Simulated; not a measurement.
# TiCo2: optical response, part 2 of 3

The task, for TiCo2: relax to small forces and stress, get the dielectric function, derive Seebeck coefficients and conductivity over τ and compute the clamped-ion elastic constants.

DFT PBE, scalar-relativistic, plane waves, PAW.

**3. Optical spectrum**

Input file input.yaml:

```yaml
crystal:
  lattice:
    - [0.0, 3.3275259142, 3.3275259142]
    - [3.3275259142, 0.0, 3.3275259142]
    - [3.3275259142, 3.3275259142, 0.0]
  atoms:
    - { symbol: Ti, position: [0.5, 0.5, 0.5], spin: -0.26 }
    - { symbol: Ti, position: [0.75, 0.75, 0.75], spin: -0.26 }
    - { symbol: Co, position: [0.125, 0.125, 0.125], spin: 0.66 }
    - { symbol: Co, position: [0.625, 0.125, 0.125], spin: 0.66 }
    - { symbol: Co, position: [0.125, 0.125, 0.625], spin: 0.66 }
    - { symbol: Co, position: [0.125, 0.625, 0.125], spin: 0.66 }
basis:
  ecutwfc: 420
kpoints:
  mp_grid: { grid: [10, 10, 10] }
hamiltonian:
  xc: pbe
scf:
  occupations: { method: gaussian, width: 0.2 }
  n_extra_bands: 24
output:
  eigenvalues: true
  populations: true
  optics: { e_range: [0, 14], sigma: 0.1, nscf_kmesh: { grid: [16, 16, 16] } }
magnetization:
  spin_polarized: true
checkpoint:
  read: start.run
  write: ck
  compress: false
  write_wavefunctions: false
  write_every: 100000
```

Command:

```
$ dft run input.yaml --threads 2 --pin off --max-ram 7168MiB --backend cpu --events-out ev --progress --plain --runs-dir out
```

What it wrote:

```text
Warning: checkpoint.read: basis.xc_grid differs: saved 2, current 1 (points along each axis for each point of the dense box; where the key is left out runs that use forces, runs that use the stress, dielectric runs by a finite field, finite-displacement phonons, runs of phonons.displacement_patterns under a GGA or a meta-GGA, phonons by method: dfpt, dielectric runs by the response, runs on support functions, runs on PAW files under a meta-GGA or a hybrid on one, runs at kind: all_electron or under a hybrid on a GGA, runs under a text's formulas of a gradient, and runs on PAW files that evaluate rPW86 or Becke's exchange or LYP's correlation can take a finer level, which can go by the root key accuracy; a number is taken as typed: the saved number, typed, holds this deck to the state's level, where the deck is accepted there); the SCF iterates at this deck's level from the saved density; a trajectory continued from that state goes on on another energy surface; basis.xc_grid: 2, typed and accepted, keeps it on the saved one
Warning: checkpoint.read: spin seed differs: saved d2c7ec0d984a…, current fb3b34180444…; the loaded state replaces the seed-built initial guess (but the starting_ns of a DFT+U solve that opens without the state's occupation matrices), so the run may converge into the producing seed's basin, or, where the symmetry group that follows from this deck's starting moments and starting_ns does not hold the saved magnetisation, lose that magnetisation at its first build. Where atoms have moved since the state was saved, this difference can also decide whether moments are moved with them. A self-consistent run of this deck without the state starts from its starting moments and, under a DFT+U term, its starting_ns
Warning: RAYON_NUM_THREADS=2 ignored (pool sized by the plan → 2); use --threads N
scf.n_extra_bands = 24 over 46 filled bands (N_el = 92.0): the run solves 70 bands
Engine: dft, x86_64-unknown-linux-gnu
Pseudopotentials: kind: paw
Pseudopotential: Ti, paw, valence charge 12, recommended cutoff 420 eV (normal), Ti.paw
Pseudopotential: Co, paw, valence charge 17, recommended cutoff 420 eV (normal), Co.paw
Functional definition: PBE
  parameter kappa = 0.804
  parameter beta = 0.06672455060314922
  exchange = pbe_x(kappa = kappa, mu = beta*pi^2/3)
  correlation = pbe_c(beta = beta)
Crystal: 6 atoms, lattice volume = 73.688 Å³
Basis set: ecut = 420 eV, 1459 PW (Γ)
Bands: 70, of which v1, the nominal top of the filled ones, is band 46 counted from 1 (45 counted from 0)
Symmetry: 48 space group operations
Space group: Fd-3m (ITA 227), of the structure as read, at distance tolerance 4.2e-5 Å
Magnetic group: BNS 227.128 (UNI 1630), of the structure as read, at distance tolerance 4.2e-5 Å
k-points: 47 of 1000
Non-local potential: Ti, projectors of the file, l = 0: 3, l = 1: 2, l = 2: 3, l = 3: 1
Non-local potential: Co, projectors of the file, l = 0: 3, l = 1: 2, l = 2: 3, l = 3: 1
PAW form: soft (Blöchl's): semilocal exchange-correlation on the pseudo side does not see the compensation charge
PAW one-centre angular grid: Ti, 590 points (default); XC on 64 Gauss nodes
PAW one-centre angular grid: Co, 590 points (default); XC on 64 Gauss nodes
Initial density: read from a saved state, or passed on in memory by an earlier SCF of this step, an earlier step, the calling program or the single point that the run made first
Starting moments: Σ|m| = 3.16 μB on 6 of 6 sites; this step starts from the density that it was given
Initial wavefunctions: pseudopotential atomic-orbital guess
Functional: x = pbe(κ = 0.804, μ = 0.2195149727645171), c = pbe(β = 0.06672455060314922)
iter 1 solved again at ethr=2.07e-8 eV; its pass at ethr=3.10e-3 eV (dr2=1.90e-5 eV) is discarded
SCF iter   1: F=—  HF=-25505.885977 eV  |F-HF|=—  |Δ(HF+E_count)|=         —  Δρ=8.78e-7 (↑6.26e-7 ↓8.78e-7)  dr2=1.09e-9  dr2_m=2.56e-11  M=1.745 μB ∫|m|=3.097 μB  β_m=0.30  ethr=2.07e-8  ⟨swp⟩=3.9  Hψ=41342  notcnv=0
eigensolver tolerance schedule: the retry pair's looser diagonalisation over-reported the residual by 17505.67 of it (diagonalisation noise at 0.13 of the residual, at the tolerance the schedule requests for it); recorded, not acted on — ethr = c·dr2/N_el stays at c = 1.0e-1
preconditioner: auto → Kerker (q_TF=auto, 2.831 Å⁻¹)  [metal: Δε(μ)=0.006 eV  Ē_g=8.664 eV  σ=0.200 eV  W_gap=0.02  n_scr=26 (ndim 8)  ℏωp=28.7 eV  f_vac=0.000  D(μ)=8.50/eV (n_scr^D=112)]
spin=Collinear: Kerker preconditioning applied to the charge; magnetization (m = ρ↑ − ρ↓) channel mixes plain (no charge-response kernel on spin).
SCF iter   2: F=—  HF=-25505.885976 eV  |F-HF|=—  |Δ(HF+E_count)|=   8.35e-7  Δρ=1.05e-6 (↑8.17e-7 ↓1.05e-6)  dr2=2.43e-9  dr2_m=1.35e-11  M=1.745 μB ∫|m|=3.097 μB  β_m=0.30  ethr=1.18e-12  ⟨swp⟩=2.9  Hψ=13200  notcnv=0
SCF iter   3: F=—  HF=-25505.885976 eV  |F-HF|=—  |Δ(HF+E_count)|=  1.16e-10  Δρ=3.09e-7 (↑1.29e-7 ↓3.09e-7)  dr2=9.23e-11  dr2_m=1.10e-11  M=1.745 μB ∫|m|=3.097 μB  β_m=0.33  ethr=1.18e-12  ⟨swp⟩=1.0  Hψ=6580  notcnv=0
SCF iter   4: F=—  HF=-25505.885976 eV  |F-HF|=—  |Δ(HF+E_count)|=  1.46e-11  Δρ=2.86e-7 (↑1.00e-7 ↓2.86e-7)  dr2=8.71e-11  dr2_m=9.60e-12  M=1.745 μB ∫|m|=3.097 μB  β_m=0.58  ethr=1.00e-12  ⟨swp⟩=1.0  Hψ=6580  notcnv=0
SCF iter   5: F=-25505.885976 eV  HF=-25505.885976 eV  |F-HF|=0.00e0  |Δ(HF+E_count)|=  1.46e-11  Δρ=9.60e-8 (↑9.60e-8 ↓4.39e-8)  dr2=6.78e-12  dr2_m=1.72e-12  M=1.745 μB ∫|m|=3.097 μB  ethr=1.00e-12  ⟨swp⟩=1.7  Hψ=15027  notcnv=0
SCF 1 converged in 5 iterations: F = -25505.885976 eV  dr2 = 6.78e-12
NSCF: frozen V_eff on 145 k-points
Optics k sum: 0 of 145 k-points
[...]
SCF converged after 5 iterations
Magnetization: 1.7451 μB (46.8726 up, 45.1274 down)
Absolute magnetization: 3.0970 μB (∫|ρ↑−ρ↓|, with the PAW one-centre terms)
Spin contamination: 0.2146 ħ² per cell (⟨S²⟩ above its minimum at these occupations)
Per-site moments (μB) at R_I (Å): [(-0.23228574220681372, 1.1381034779385288), (-0.23228574220681347, 1.1381034779385288), (0.6017925585874673, 0.9705779071332242), (0.6017925585874675, 0.9705779071332242), (0.6017925585874677, 0.9705779071332242), (0.6017925585874672, 0.9705779071332242)]
Free energy (F): -25505.885976 eV
Harris-Foulkes:  -25505.885976 eV  (|F-HF|=0.00e0)
Internal energy: -25505.715945 eV  (E = F + TS)
E sigma→0 (E₀):  -25505.800961 eV
Entropy (-TS):   -0.170032 eV (-28.339 meV/atom)
Fermi energy:    17.469417 eV
--- Per-component energies (eV) ---
  E_band       = -1284.640115
  E_kinetic    = 2371.845731
  E_local      = -14221.037203  (includes V_loc(G=0)·N_el)
  E_nonlocal   = 1819.449981
  E_hartree    = 6053.403157
  E_xc         = -836.278686
  E_vxc        = -1071.802700  (∫ρ·V_xc dr)
  E_paw        = -8150.634514  (= ΣΔE_a)
  E_vpaw       = -2289.902910  (= ΣTr[D̂ρ^β])
  E_aug_tail   = 0.000447  (compensation charges beyond the density's cutoff)
  E_ewald      = -12542.464858
  E_smearing   = -0.170032  (= −TS)
  E_closure    = -0.000000  (closes the sum)
  Σ components = -25505.885976   (vs F -25505.885976, Δ=0.00e0)
--- Band table (eV; the first three rows and the last of 94) ---
  k-point 0 ↑: bands = ["-77.9481", "-77.8740", "-77.8740", "-77.8740", "-41.5787", "-41.2899", "-41.2899", "-41.2899", "-41.1832", "-41.1832", "-41.0356", "-41.0356", "-41.0356", "-41.0185", "-41.0185", "-41.0185", "-39.5210", "-39.4314", "-15.8283", "-15.8283", "-15.8283", "-15.6318", "-15.6318", "-15.6318", "9.2760", "12.4908", "13.3003", "13.3003", "13.3003", "14.1063", "14.1063", "14.1063", "14.4158", "14.4158", "16.2350", "16.2350", "16.3835", "16.3835", "16.3835", "16.4878", "16.4878", "16.5374", "16.5374", "16.5374", "16.8013", "16.8013", "16.8013", "17.9432", "17.9432", "17.9432", "18.4299", "18.4299", "18.4299", "18.7464", "20.0840", "20.0840", "23.1073", "23.1073", "23.1073", "25.5420", "25.5420", "25.5420", "25.7824", "26.9272", "26.9272", "27.3019", "27.3019", "27.3019", "29.1617", "34.0326"]
  k-point 1 ↑: bands = ["-77.9467", "-77.8754", "-77.8740", "-77.8740", "-41.5711", "-41.2891", "-41.2867", "-41.2867", "-41.1816", "-41.1816", "-41.0446", "-41.0373", "-41.0373", "-41.0218", "-41.0218", "-41.0185", "-39.5190", "-39.4330", "-15.8303", "-15.8303", "-15.8275", "-15.6332", "-15.6297", "-15.6297", "9.3901", "12.5379", "13.3153", "13.3260", "13.3260", "14.0490", "14.1375", "14.1375", "14.4387", "14.4387", "16.0592", "16.0592", "16.2162", "16.2749", "16.2749", "16.4704", "16.4704", "16.5325", "16.6309", "16.6309", "16.7766", "16.9364", "16.9364", "17.8846", "17.9432", "17.9855", "17.9855", "18.4057", "18.4057", "19.2544", "20.0576", "20.0576", "22.5087", "23.0367", "23.0367", "25.5206", "25.5206", "25.7894", "26.3118", "26.3118", "26.4163", "27.1741", "28.2566", "28.2566", "29.7464", "33.7912"]
  k-point 2 ↑: bands = ["-77.9429", "-77.8792", "-77.8740", "-77.8740", "-41.5503", "-41.2862", "-41.2780", "-41.2780", "-41.1759", "-41.1759", "-41.0700", "-41.0466", "-41.0466", "-41.0270", "-41.0270", "-41.0185", "-39.5135", "-39.4377", "-15.8355", "-15.8355", "-15.8263", "-15.6361", "-15.6244", "-15.6244", "9.7236", "12.6524", "13.3598", "13.3973", "13.3973", "13.8931", "14.2276", "14.2276", "14.5091", "14.5091", "15.8149", "15.8336", "15.8336", "15.9253", "15.9253", "16.4896", "16.4896", "16.4946", "16.5197", "16.7227", "16.7227", "17.2208", "17.2208", "17.4232", "17.9431", "18.0024", "18.0024", "18.4068", "18.4068", "19.8305", "20.0036", "20.0036", "21.4914", "22.7773", "22.7773", "25.1929", "25.1929", "26.0266", "26.3711", "26.3711", "27.0481", "28.1054", "29.5128", "29.5128", "31.0601", "32.9700"]
  k-point 46 ↓: bands = ["-77.1903", "-77.1903", "-77.1526", "-77.1526", "-40.6563", "-40.6563", "-40.5098", "-40.5098", "-40.4542", "-40.4542", "-40.4366", "-40.4366", "-40.3731", "-40.3731", "-40.3453", "-40.3453", "-39.6788", "-39.6788", "-16.0827", "-16.0827", "-15.9413", "-15.9413", "-15.7992", "-15.7992", "12.4918", "12.4918", "13.5222", "13.5222", "14.5453", "14.5453", "14.6588", "14.6588", "14.9267", "14.9267", "15.2610", "15.2610", "15.6611", "15.6611", "15.8449", "15.8449", "16.1709", "16.1709", "16.7737", "16.7737", "17.5430", "17.5430", "17.9071", "17.9071", "18.3447", "18.3447", "18.7336", "18.7336", "19.5591", "19.5591", "19.6484", "19.6484", "19.8372", "19.8372", "23.4444", "23.4444", "26.5898", "26.5898", "29.6943", "29.6943", "29.8981", "29.8981", "31.5249", "31.5249", "31.9034", "31.9034"]
--- Löwdin populations: 6 sites ---
  site symbol       q [e]    m [muB]
     0     Ti     11.7716    -0.2894
     1     Ti     11.7716    -0.2894
     2     Co     16.8390     0.6018
     3     Co     16.8390     0.6018
     4     Co     16.8390     0.6018
     5     Co     16.8390     0.6018
  spilling = 0.011966 (of n_electrons = 92.000000)
```

Run time: 4.7 min. Hardware: 2 threads of Intel Xeon 6975P-C (Granite Rapids), shared host; peak memory 5 GiB.

The spectrum is a sum over interband transitions of independent particles, without local fields or excitons. The Drude term is undamped. The solved bands cover transitions up to 12.0 eV in what follows. From optics.tsv, light polarised along x (all directions alike):

```csv
E (eV),ε₁,ε₂
0.6,13.31,84.16
1.2,-13.81,81.21
1.8,-16.60,27.14
2.4,-3.03,23.99
3.0,-8.75,20.78
3.6,-7.96,14.42
4.2,-7.54,11.91
4.8,-7.11,7.81
5.4,-6.73,6.53
6.0,-5.18,3.46
6.6,-4.00,2.96
7.2,-3.04,2.79
7.8,-2.95,1.99
8.4,-1.86,1.13
9.0,-0.83,1.34
9.6,-0.41,1.63
10.2,-0.18,1.95
10.8,-0.26,2.14
11.4,-0.45,2.25
12.0,-0.49,2.07
```

**4. Band transport**

input.yaml: that of step 3 with these lines changed.

```diff
@@ -20,3 +20,2 @@
   occupations: { method: gaussian, width: 0.2 }
-  n_extra_bands: 24
 output:
@@ -24,3 +23,3 @@
   populations: true
-  optics: { e_range: [0, 14], sigma: 0.1, nscf_kmesh: { grid: [16, 16, 16] } }
+  states_by_energy: {}
 magnetization:
```

Command:

```
$ dft run input.yaml --threads 2 --pin off --max-ram 7168MiB --backend cpu --events-out ev --progress --plain --runs-dir out
```

What it wrote:

```text
Warning: checkpoint.read: basis.xc_grid differs: saved 2, current 1 (points along each axis for each point of the dense box; where the key is left out runs that use forces, runs that use the stress, dielectric runs by a finite field, finite-displacement phonons, runs of phonons.displacement_patterns under a GGA or a meta-GGA, phonons by method: dfpt, dielectric runs by the response, runs on support functions, runs on PAW files under a meta-GGA or a hybrid on one, runs at kind: all_electron or under a hybrid on a GGA, runs under a text's formulas of a gradient, and runs on PAW files that evaluate rPW86 or Becke's exchange or LYP's correlation can take a finer level, which can go by the root key accuracy; a number is taken as typed: the saved number, typed, holds this deck to the state's level, where the deck is accepted there); the SCF iterates at this deck's level from the saved density; a trajectory continued from that state goes on on another energy surface; basis.xc_grid: 2, typed and accepted, keeps it on the saved one
Warning: checkpoint.read: spin seed differs: saved d2c7ec0d984a…, current fb3b34180444…; the loaded state replaces the seed-built initial guess (but the starting_ns of a DFT+U solve that opens without the state's occupation matrices), so the run may converge into the producing seed's basin, or, where the symmetry group that follows from this deck's starting moments and starting_ns does not hold the saved magnetisation, lose that magnetisation at its first build. Where atoms have moved since the state was saved, this difference can also decide whether moments are moved with them. A self-consistent run of this deck without the state starts from its starting moments and, under a DFT+U term, its starting_ns
Warning: RAYON_NUM_THREADS=2 ignored (pool sized by the plan → 2); use --threads N
[... 9 set-up lines as earlier in the session ...]
Crystal: 6 atoms, lattice volume = 73.688 Å³
Basis set: ecut = 420 eV, 1459 PW (Γ)
Bands: 58, of which v1, the nominal top of the filled ones, is band 46 counted from 1 (45 counted from 0)
[... 2 set-up lines as earlier in the session ...]
Magnetic group: BNS 227.128 (UNI 1630), of the structure as read, at distance tolerance 4.2e-5 Å
k-points: 47 of 1000
[... 6 set-up lines as earlier in the session ...]
Starting moments: Σ|m| = 3.16 μB on 6 of 6 sites; this step starts from the density that it was given
[... 2 set-up lines as earlier in the session ...]
iter 1 solved again at ethr=2.43e-8 eV; its pass at ethr=3.10e-3 eV (dr2=2.24e-5 eV) is discarded
SCF iter   1: F=—  HF=-25505.885977 eV  |F-HF|=—  |Δ(HF+E_count)|=         —  Δρ=1.16e-6 (↑7.40e-7 ↓1.16e-6)  dr2=1.83e-9  dr2_m=4.34e-11  M=1.745 μB ∫|m|=3.097 μB  β_m=0.30  ethr=2.43e-8  ⟨swp⟩=4.0  Hψ=33299  notcnv=0
eigensolver tolerance schedule: the retry pair's looser diagonalisation over-reported the residual by 12240.57 of it (diagonalisation noise at 0.11 of the residual, at the tolerance the schedule requests for it); recorded, not acted on — ethr = c·dr2/N_el stays at c = 1.0e-1
preconditioner: auto → Kerker (q_TF=auto, 2.831 Å⁻¹)  [metal: Δε(μ)=0.006 eV  Ē_g=3.992 eV  σ=0.200 eV  W_gap=0.02  n_scr=26 (ndim 8)  ℏωp=28.7 eV  f_vac=0.000  D(μ)=8.50/eV (n_scr^D=112)]
spin=Collinear: Kerker preconditioning applied to the charge; magnetization (m = ρ↑ − ρ↓) channel mixes plain (no charge-response kernel on spin).
SCF iter   2: F=-25505.885976 eV  HF=-25505.885976 eV  |F-HF|=5.43e-9  |Δ(HF+E_count)|=   1.58e-7  Δρ=1.61e-6 (↑1.18e-6 ↓1.61e-6)  dr2=5.56e-9  dr2_m=3.73e-11  M=1.745 μB ∫|m|=3.097 μB  ethr=1.99e-12  ⟨swp⟩=5.4  Hψ=17282  notcnv=0
SCF 1 converged in 2 iterations: F = -25505.885976 eV  dr2 = 5.56e-9
NSCF: frozen V_eff on 8 k-points
WARN: the run was ended behind the SCF: a stop after 9 completed entries of the phases of the read of the Brillouin zone. The result of record stands; what else was asked for is given out only as far as it was finished by then, or is formed of that. The run will not end as completed
SCF converged after 2 iterations
Magnetization: 1.7451 μB (46.8726 up, 45.1274 down)
Absolute magnetization: 3.0970 μB (∫|ρ↑−ρ↓|, with the PAW one-centre terms)
Spin contamination: 0.2146 ħ² per cell (⟨S²⟩ above its minimum at these occupations)
Per-site moments (μB) at R_I (Å): [(-0.23228618196705889, 1.1381034779385288), (-0.23228618196705877, 1.1381034779385288), (0.6017957759309083, 0.9705779071332242), (0.6017957759309087, 0.9705779071332242), (0.6017957759309089, 0.9705779071332242), (0.6017957759309088, 0.9705779071332242)]
Free energy (F): -25505.885976 eV
Harris-Foulkes:  -25505.885976 eV  (|F-HF|=5.43e-9)
Internal energy: -25505.715944 eV  (E = F + TS)
E sigma→0 (E₀):  -25505.800960 eV
Entropy (-TS):   -0.170032 eV (-28.339 meV/atom)
Fermi energy:    17.469422 eV
--- Per-component energies (eV) ---
  E_band       = -1284.639713
  E_kinetic    = 2371.845880
  E_local      = -14221.028242  (includes V_loc(G=0)·N_el)
  E_nonlocal   = 1819.447720
  E_hartree    = 6053.395431
  E_xc         = -836.278862
  E_vxc        = -1071.802931  (∫ρ·V_xc dr)
  E_paw        = -8150.633461  (= ΣΔE_a)
  E_vpaw       = -2289.901540  (= ΣTr[D̂ρ^β])
  E_aug_tail   = 0.000447  (compensation charges beyond the density's cutoff)
  E_ewald      = -12542.464858
  E_smearing   = -0.170032  (= −TS)
  E_closure    = 0.000000  (closes the sum)
  Σ components = -25505.885976   (vs F -25505.885976, Δ=0.00e0)
--- Band table (eV; the first three rows and the last of 94) ---
  k-point 0 ↑: bands = ["-77.9481", "-77.8740", "-77.8740", "-77.8740", "-41.5787", "-41.2899", "-41.2899", "-41.2899", "-41.1832", "-41.1832", "-41.0356", "-41.0356", "-41.0356", "-41.0185", "-41.0185", "-41.0185", "-39.5210", "-39.4314", "-15.8283", "-15.8283", "-15.8283", "-15.6318", "-15.6318", "-15.6318", "9.2760", "12.4908", "13.3003", "13.3003", "13.3003", "14.1063", "14.1063", "14.1063", "14.4158", "14.4158", "16.2350", "16.2350", "16.3835", "16.3835", "16.3835", "16.4878", "16.4878", "16.5374", "16.5374", "16.5374", "16.8013", "16.8013", "16.8013", "17.9432", "17.9432", "17.9432", "18.4299", "18.4299", "18.4299", "18.7464", "20.0840", "20.0840", "23.1073", "23.1073"]
  k-point 1 ↑: bands = ["-77.9467", "-77.8754", "-77.8740", "-77.8740", "-41.5711", "-41.2891", "-41.2866", "-41.2866", "-41.1815", "-41.1815", "-41.0446", "-41.0373", "-41.0373", "-41.0218", "-41.0218", "-41.0185", "-39.5190", "-39.4330", "-15.8303", "-15.8303", "-15.8275", "-15.6332", "-15.6297", "-15.6297", "9.3901", "12.5379", "13.3153", "13.3260", "13.3260", "14.0490", "14.1375", "14.1375", "14.4387", "14.4387", "16.0592", "16.0592", "16.2162", "16.2749", "16.2749", "16.4704", "16.4704", "16.5325", "16.6309", "16.6309", "16.7766", "16.9364", "16.9364", "17.8846", "17.9432", "17.9855", "17.9855", "18.4057", "18.4057", "19.2544", "20.0576", "20.0576", "22.5087", "23.0366"]
  k-point 2 ↑: bands = ["-77.9429", "-77.8792", "-77.8740", "-77.8740", "-41.5503", "-41.2862", "-41.2780", "-41.2780", "-41.1759", "-41.1759", "-41.0700", "-41.0466", "-41.0466", "-41.0270", "-41.0270", "-41.0185", "-39.5135", "-39.4377", "-15.8355", "-15.8355", "-15.8263", "-15.6361", "-15.6244", "-15.6244", "9.7236", "12.6524", "13.3598", "13.3973", "13.3973", "13.8931", "14.2276", "14.2276", "14.5091", "14.5091", "15.8149", "15.8336", "15.8336", "15.9253", "15.9253", "16.4896", "16.4896", "16.4946", "16.5197", "16.7227", "16.7227", "17.2208", "17.2208", "17.4232", "17.9432", "18.0025", "18.0025", "18.4068", "18.4068", "19.8305", "20.0036", "20.0036", "21.4914", "22.7773"]
  k-point 46 ↓: bands = ["-77.1903", "-77.1903", "-77.1526", "-77.1526", "-40.6563", "-40.6563", "-40.5098", "-40.5098", "-40.4542", "-40.4542", "-40.4366", "-40.4366", "-40.3730", "-40.3730", "-40.3452", "-40.3452", "-39.6788", "-39.6788", "-16.0827", "-16.0827", "-15.9413", "-15.9413", "-15.7992", "-15.7992", "12.4918", "12.4918", "13.5222", "13.5222", "14.5453", "14.5453", "14.6588", "14.6588", "14.9267", "14.9267", "15.2610", "15.2610", "15.6611", "15.6611", "15.8449", "15.8449", "16.1709", "16.1709", "16.7737", "16.7737", "17.5430", "17.5430", "17.9071", "17.9071", "18.3447", "18.3447", "18.7336", "18.7336", "19.5591", "19.5591", "19.6484", "19.6484", "19.8372", "19.8372"]
--- Löwdin populations: 6 sites ---
  site symbol       q [e]    m [muB]
     0     Ti     11.7717    -0.2894
     1     Ti     11.7717    -0.2894
     2     Co     16.8389     0.6018
     3     Co     16.8389     0.6018
     4     Co     16.8389     0.6018
     5     Co     16.8389     0.6018
  spilling = 0.011966 (of n_electrons = 92.000000)
Error: SIGTERM received: cancelled by the caller after 9 completed entries of the phases of the read of the Brillouin zone, in an analysis behind the self-consistent cycle: that cycle's result was reported, and what else the deck asks for behind it is given out only as far as it was finished by then, or is formed of that: a resume of the run directory makes the rest
```

Run time: 27 min. Hardware: 2 threads of Intel Xeon 6975P-C (Granite Rapids), shared host.

The SCF converged, but the job hit its time limit in the analysis after it, so its record is incomplete and it isn't used below.

(Part 2 of 3 ends here.)
